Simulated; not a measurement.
# LaTlO2: from a guess to a relaxed structure, part 2 of 2

Aim: relax a trial structure of LaTlO2 and see where it ends.

DFT PBE, scalar-relativistic, plane waves, PAW.

## 4. Relaxation on the finer mesh

The end of the coarse run is made exact in the group found at a tolerance of 0.06 Å and reduced to its primitive cell.

Contents of input.yaml:

```yaml
crystal:
  lattice:
    - [3.8052838627, 0.0, 0.0]
    - [0.0, 3.8052838627, 0.0]
    - [0.0, 0.0, 5.0722755902]
  atoms:
    - { symbol: La, position: [0.5, 0.5, 0.5] }
    - { symbol: Tl, position: [0.0, 0.0, 0.0] }
    - { symbol: O, position: [0.0, 0.0, 0.5] }
    - { symbol: O, position: [0.5, 0.5, 0.0] }
basis:
  ecutwfc: 420
kpoints:
  mp_grid: { grid: [12, 12, 10] }
hamiltonian:
  xc: pbe
scf:
  occupations: { method: gaussian, width: 0.1 }
output:
  forces: true
  stress: true
  eigenvalues: true
relax:
  adjacent_minimum: "off"
  f_tol: 0.01
  max_steps: 80
  cell: { stress_tol: 0.05 }
```

Run with:

```console
dft run input.yaml --threads 1 --pin off --max-ram 2048MiB --backend cpu --events-out ev --progress --plain --runs-dir out
```

What it wrote, shortened:

```text
Warning: RAYON_NUM_THREADS=1 ignored (pool sized by the plan → 1); use --threads N
[...]
Pseudopotentials: kind: paw
Pseudopotential: La, paw, valence charge 11, recommended cutoff 420 eV (normal), La.paw
Pseudopotential: Tl, paw, valence charge 13, recommended cutoff 420 eV (normal), Tl.paw
Pseudopotential: O, paw, valence charge 6, recommended cutoff 420 eV (normal), O.paw
Functional definition: PBE
[...]
Crystal: 4 atoms, lattice volume = 73.447 Å³
Basis set: ecut = 420 eV, 1441 PW (Γ), exchange–correlation on 54×54×72 points (8 copies of the dense FFT grid, shifted against one another)
Bands: 22, of which v1, the nominal top of the filled ones, is band 18 counted from 1 (17 counted from 0)
Symmetry: 16 space group operations
Space group: P4/mmm (ITA 123), of the structure as read, at distance tolerance 4.2e-5 Å
k-points: 168 of 1440
[...]
--- Stress (GPa, compression-positive) ---
        0.002086       0.000000       0.000000
        0.000000       0.002086       0.000000
        0.000000       0.000000      -0.029989
  P = ⅓ Tr σ = -0.0086 GPa (-0.086 kbar)
--- Band table (eV; the first three rows and the last of 168) ---
[... band rows left out ...]
[...]
--- Relaxed structure (4 steps of the walk, 3 accepted, 1 SCFs on fresh bases) ---
  F+E_penalty+E_count = -18831.66767527 eV   max|allowed force component| = 1.134e-29 eV/Å   (the final SCF, on the basis selected at the relaxed cell)
  cell:  # Å, volume = 73.2554 Å³
    - [3.807873259638703, -2.187485776380936e-35, 0.0]
    - [-2.187485776380936e-35, 3.807873259638703, 0.0]
    - [0.0, 0.0, 5.052134236039326]
  atoms:
    - { symbol: La, position: [0.49999999999999994, 0.49999999999999994, 0.49999999999999994] }
    - { symbol: Tl, position: [7.908123668781603e-36, 1.5816247337563206e-36, 0.0] }
    - { symbol: O, position: [7.749961195405973e-35, -4.7448742012689626e-36, 0.49999999999999994] }
    - { symbol: O, position: [0.49999999999999994, 0.49999999999999994, 0.0] }
```

Wall time 2.9 min (1 thread of Arm Neoverse N1, shared host); peak memory 0.52 GiB.

The steps of the relaxation:

| step | E - E(step 1) (eV/cell) | largest force component (eV/Å) | pressure (GPa) | volume (Å³) |
| --- | --- | --- | --- | --- |
| 1 | 0.0000 | 0.0000 | -0.34 | 73.45 |
| 2 | -0.0013 | 0.0000 | 0.53 | 72.82 |
| 3 | -0.0010 | 0.0000 | -0.02 | 73.24 |
| 4 | -0.0010 | 0.0000 | 0.00 | 73.26 |
| 5 | -0.0006 | 0.0000 | -0.01 | 73.26 |

Step 1 is the start. Step 5 repeats the geometry before it on a plane-wave basis chosen anew for that cell, so its energy need not be comparable with the rows above. Step 2 was tried and not accepted. The walk judges its steps with a correction for the finite basis (Pulay term) that this column leaves out, so accepted steps can climb here and lower ones be refused.

|  | before | after | change |
| --- | --- | --- | --- |
| a (Å) | 3.805 | 3.808 | +0.1 % |
| b (Å) | 3.805 | 3.808 | +0.1 % |
| c (Å) | 5.072 | 5.052 | -0.4 % |
| volume (Å³/atom) | 18.36 | 18.31 | -0.3 % |
| shortest distance (Å) | 2.536 | 2.526 | -0.4 % |
| space group (0.01 Å) | P4/mmm | P4/mmm | same |

The run keeps the 16 symmetry operations of the start, so it could not have lowered the symmetry.

## 5. Results

What follows sums up all 2 parts. Changes of volume or cell count from the first structure of part 1.

| quantity | value |
| --- | --- |
| symmetry at the end (tolerance 0.05 Å) | space group P4/mmm (No. 123) |
| conventional cell | a = 3.808 Å, b = 3.808 Å, c = 5.052 Å, α = 90.00°, β = 90.00°, γ = 90.00° |
| volume | 18.31 Å³/atom |
| energy over the elements (uncorrected; H, N, O, F and Cl as molecules) | -1.87 eV/atom |
| gap on the mesh | none (metal) |

The space group P4/mmm (No. 123) is kept, and the volume per atom shrinks by 15.6 % from the first guess. It lies below the elements, which doesn't yet make it stable: competing phases were not computed in this session. No finished test with a distortion of lower symmetry is shown, so the end may be a saddle point. The runs treat La, Tl without spin-orbit coupling.
